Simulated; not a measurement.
**CH6BNSi: inputs that go wrong**

4 inputs were typed for CH6BNSi. Each is run as it stands; the log then has to tell whether the result can be used.

Program: an electronic-structure code, Gaussian basis. Level of theory: the settings change from run to run. These are calculated values, not measurements.

### Step 1. The relaxed structure

The structure was relaxed beforehand with PBE0-D4 in a triple-zeta def2 set.

10 atoms, charge 0, spin multiplicity 1.

Atoms are counted from 1 here; the program's logs count them from 0.

Bond lengths: B1–C2 1.579 Å, B1–Si4 2.021 Å, B1–H5 1.191 Å, C2–N3 1.467 Å, C2–H6 1.103 Å, C2–H7 1.103 Å, N3–Si4 1.727 Å, N3–H8 1.005 Å, Si4–H9 1.496 Å, Si4–H10 1.496 Å. Angles: C2–B1–Si4 85.4°, C2–B1–H5 128.7°, Si4–B1–H5 145.8°, B1–C2–N3 98.4°, B1–C2–H6 111.9°, B1–C2–H7 112.0°, N3–C2–H6 114.4°, N3–C2–H7 114.4°, H6–C2–H7 105.9°, C2–N3–Si4 100.6°, C2–N3–H8 121.8°, Si4–N3–H8 137.6°, B1–Si4–N3 75.5°, B1–Si4–H9 120.8°, B1–Si4–H10 120.7°, N3–Si4–H9 116.3°, N3–Si4–H10 116.3°, H9–Si4–H10 105.4°.

As a file:

```mol
CH6BNSi
  3D, bonds by distance, orders not assigned

 10 10  0  0  0  0  0  0  0  0999 V2000
    0.8264    0.0272   -0.9685 B   0  0
    0.8559   -0.5585    0.4980 C   0  0
   -0.4891   -0.1517    0.9185 N   0  0
   -1.0444    0.6412   -0.5121 Si  0  0
    1.6763   -0.0073   -1.8018 H   0  0
    1.0247   -1.6488    0.5032 H   0  0
    1.6722   -0.1243    1.0999 H   0  0
   -0.8430   -0.3612    1.8350 H   0  0
   -1.3618    2.0973   -0.3823 H   0  0
   -2.2340    0.0349   -1.1870 H   0  0
  1  2  8  0
  2  3  8  0
  3  4  8  0
  1  5  8  0
  2  6  8  0
  2  7  8  0
  3  8  8  0
  4  9  8  0
  4 10  8  0
  1  4  8  0
M  END
```

### Step 2. Input 1

Input file in.yaml:

```yaml
crystal:
  periodic: [false, false, false]
  atoms:
    - {symbol: B, position_ang: [0.826409, 0.027194, -0.968498]}
    - {symbol: C, position_ang: [0.855940, -0.558475, 0.497951]}
    - {symbol: N, position_ang: [-0.489131, -0.151663, 0.918454]}
    - {symbol: Si, position_ang: [-1.044362, 0.641153, -0.512050]}
    - {symbol: H, position_ang: [1.676323, -0.007290, -1.801757]}
    - {symbol: H, position_ang: [1.024658, -1.648759, 0.503211]}
    - {symbol: H, position_ang: [1.672169, -0.124312, 1.099935]}
    - {symbol: H, position_ang: [-0.842970, -0.361226, 1.834973]}
    - {symbol: H, position_ang: [-1.361762, 2.097336, -0.382335]}
    - {symbol: H, position_ang: [-2.233973, 0.034941, -1.186985]}
basis:
  gaussian: {orbitals: aug-cc-pVTZ}
hamiltonian: {xc: {name: LC-wPBE}}
accuracy: high
output: {forces: true}
```

Command:

```bash
$ dft run in.yaml --threads 2 --pin off --events-out ev --progress --plain --max-ram 4352MiB
```

What it wrote:

```text
Functional definition: LC-wPBE
  name "LC-wPBE"
  cite "Vydrov & Scuseria, J. Chem. Phys. 125, 234109 (2006) doi:10.1063/1.2409292"
  cite "Heyd & Scuseria, J. Chem. Phys. 120, 7274 (2004) doi:10.1063/1.1668634"
  cite "Ernzerhof & Perdew, J. Chem. Phys. 109, 3313 (1998) doi:10.1063/1.476928"
  cite "Perdew, Burke & Ernzerhof, Phys. Rev. Lett. 77, 3865 (1996) doi:10.1103/PhysRevLett.77.3865"
  parent pbe
  parameter omega = 0.4/bohr
  exchange = pbe_x_sr(omega) + exact_x_lr(omega)
  correlation = pbe_c
4861 factors; integrals over basis functions are off by at most 3.7e-9 eV
Error: with its integrals the run needs 4.57 GiB of memory, and 4.25 GiB are given
refused for memory
```

Wall time 32 s (2 threads of Arm Neoverse V2, shared host); peak memory 2.3 GiB.

Diagnosis: It asks for 4.57 GiB, and 4.25 GiB are there. 

### Step 3. Input 2

Input file in.yaml:

```yaml
crystal:
  periodic: [false, false, false]
  atoms:
    - {symbol: B, position_ang: [0.826409, 0.027194, -0.968498]}
    - {symbol: C, position_ang: [0.855940, -0.558475, 0.497951]}
    - {symbol: N, position_ang: [-0.489131, -0.151663, 0.918454]}
    - {symbol: Si, position_ang: [-1.044362, 0.641153, -0.512050]}
    - {symbol: H, position_ang: [1.676323, -0.007290, -1.801757]}
    - {symbol: H, position_ang: [1.024658, -1.648759, 0.503211]}
    - {symbol: H, position_ang: [1.672169, -0.124312, 1.099935]}
    - {symbol: H, position_ang: [-0.842970, -0.361226, 1.834973]}
    - {symbol: H, position_ang: [-1.361762, 2.097336, -0.382335]}
    - {symbol: H, position_ang: [-2.233973, 0.034941, -1.186985]}
basis:
  gaussian: {orbitals: LANL2DZ}
hamiltonian: {xc: {name: B2GP-PLYP}, pseudopotentials: {relativity: none}}
output: {forces: true}
```

Launched as before.

What it wrote:

```text
Error: <dir> can't be read: No such file or directory (os error 2)
```

Run time: 0.05 s. Hardware: 2 threads of Arm Neoverse V2, shared host.

Diagnosis: The run ended at the input check. Its message: «<dir> can't be read: No such file or directory (os error 2)» The program finds no basis under the name given. The cure: name a listed orbital basis.

### Step 4. Input 3

Input file in.yaml:

```yaml
crystal:
  periodic: [false, false, false]
  atoms:
    - {symbol: B, position_ang: [0.826409, 0.027194, -0.968498]}
    - {symbol: C, position_ang: [0.855940, -0.558475, 0.497951]}
    - {symbol: N, position_ang: [-0.489131, -0.151663, 0.918454]}
    - {symbol: Si, position_ang: [-1.044362, 0.641153, -0.512050]}
    - {symbol: H, position_ang: [1.676323, -0.007290, -1.801757]}
    - {symbol: H, position_ang: [1.024658, -1.648759, 0.503211]}
    - {symbol: H, position_ang: [1.672169, -0.124312, 1.099935]}
    - {symbol: H, position_ang: [-0.842970, -0.361226, 1.834973]}
    - {symbol: H, position_ang: [-1.361762, 2.097336, -0.382335]}
    - {symbol: H, position_ang: [-2.233973, 0.034941, -1.186985]}
basis:
  gaussian: {orbitals: def2-TZVPD}
hamiltonian: {xc: {name: wB97X-D}}
accuracy: high
output: {forces: true}
```

Launched as before.

What it wrote:

```text
Error: YAML parse error: error: line 16 column 19: hamiltonian.xc: no functional is named "wB97X-D"; the names, which are not case-sensitive, are SVWN5, SPW92, PBE, PBE0, PBEsol, revPBE, revPBE0, RPBE, rPW86-PBE, HSE06, wPBEh, LC-wPBE, HISS, HF, BLYP, B3LYP, B3LYP5, BHLYP, CAM-B3LYP, r2SCAN, r2SCANh, r2SCAN0, r2SCAN50, B97, wB97, wB97X, wB97X-V, B97M-V, wB97M-V, B2PLYP, B2GP-PLYP, PBE0-DH, PBE-QIDH
  --> <input>:16:19
   |
14 | basis:
15 |   gaussian: {orbitals: def2-TZVPD}
16 | hamiltonian: {xc: {name: wB97X-D}}
   |                   ^ hamiltonian.xc: no functional is named "wB97X-D"; the names, which are not case-sensitive, are SVWN5, SPW92, PBE, PBE0, PBEsol, revPBE, revPBE0, RPBE, rPW86-PBE, HSE06, wPBEh, LC-wPBE, HISS, HF, BLYP, B3LYP, B3LYP5, BHLYP, CAM-B3LYP, r2SCAN, r2SCANh, r2SCAN0, r2SCAN50, B97, wB97, wB97X, wB97X-V, B97M-V, wB97M-V, B2PLYP, B2GP-PLYP, PBE0-DH, PBE-QIDH
17 | accuracy: high
18 | output: {forces: true}
   |
```

Wall time 0.05 s (2 threads of Arm Neoverse V2, shared host).

Diagnosis: Refused before any calculation. The method's name isn't one that the program takes here. To mend it, name a functional that the program knows.

### Step 5. Input 4

Input file in.yaml:

```yaml
crystal:
  periodic: [false, false, false]
  atoms:
    - {symbol: B, position_ang: [0.495845, 0.019036, -0.677949]}
    - {symbol: C, position_ang: [0.513564, -0.390932, 0.298771]}
    - {symbol: N, position_ang: [-0.293479, -0.090998, 0.642918]}
    - {symbol: Si, position_ang: [-0.626617, 0.384692, -0.307230]}
    - {symbol: H, position_ang: [1.005794, -0.004374, -1.261230]}
    - {symbol: H, position_ang: [0.717261, -1.154131, 0.301927]}
    - {symbol: H, position_ang: [1.170518, -0.074587, 0.769955]}
    - {symbol: H, position_ang: [-0.505782, -0.252858, 1.284481]}
    - {symbol: H, position_ang: [-0.817057, 1.258401, -0.229401]}
    - {symbol: H, position_ang: [-1.563781, 0.020965, -0.830889]}
basis:
  gaussian: {orbitals: def2-SVPD, final_grid: {core_spheres: 20, valence_spheres: 16, degree: 47}, point_charges: [{charge: 0.50, position_ang: [5.903, -0.323, -0.064]}]}
hamiltonian: {xc: {name: B3LYP}, dispersion: d4, pseudopotentials: {relativity: scalar}}
```

The command is unchanged.

What it wrote, shortened:

```text
Functional definition: B3LYP
  name "B3LYP"
  cite "Stephens, Devlin, Chabalowski & Frisch, J. Phys. Chem. 98, 11623 (1994) doi:10.1021/j100096a001"
  cite "Becke, Phys. Rev. A 38, 3098 (1988) doi:10.1103/PhysRevA.38.3098"
  cite "Lee, Yang & Parr, Phys. Rev. B 37, 785 (1988) doi:10.1103/PhysRevB.37.785"
  cite "Vosko, Wilk & Nusair, Can. J. Phys. 58, 1200 (1980) doi:10.1139/p80-159"
[...]
1124 factors; their error is unknown
[...]
mean field -11107.57879912 eV, -408.1959918805 hartree, gradient 3.6e-5 eV, S^2 0.000000; 0 other end points of the search recorded, 0 dependent functions left out
reference -11107.57907469 eV, -408.1960020073 hartree; 19, 19 occupied and 113, 113 virtual orbitals, 1124 factors
Total energy: -11107.93461909 eV, -408.2090680232 hartree
Relativity: scalar
```

Run time: 4.4 s. Hardware: 2 threads of Arm Neoverse V2, shared host.

**Diagnosis.** The run converged, but a converged run isn't a right one. The geometry is squeezed well below its size. The shortest distance is 0.69 Å (N3–H8), against 1.00 Å in the relaxed molecule. Its energy is no property of the relaxed molecule. Fix: use the relaxed coordinates, and remove the point charge.

### Step 6. Summary

| input | level | ended | cause | time |
| --- | --- | --- | --- | --- |
| 1 | LC-wPBE/aug-cc-pVTZ | refused | the run needs more memory than it was given | 32 s |
| 2 | B2GP-PLYP/LANL2DZ | refused | the program finds no basis under the name given | 0.05 s |
| 3 | wB97X-D/def2-TZVPD | refused | the method's name isn't one that the program takes here | 0.05 s |
| 4 | B3LYP/def2-SVPD | converged | the geometry is squeezed well below its size | 4.4 s |

3 refused, 1 converged. The dangerous case is the input that converges on a wrong geometry, charge, spin, basis or grid: often only a look at the input shows it.
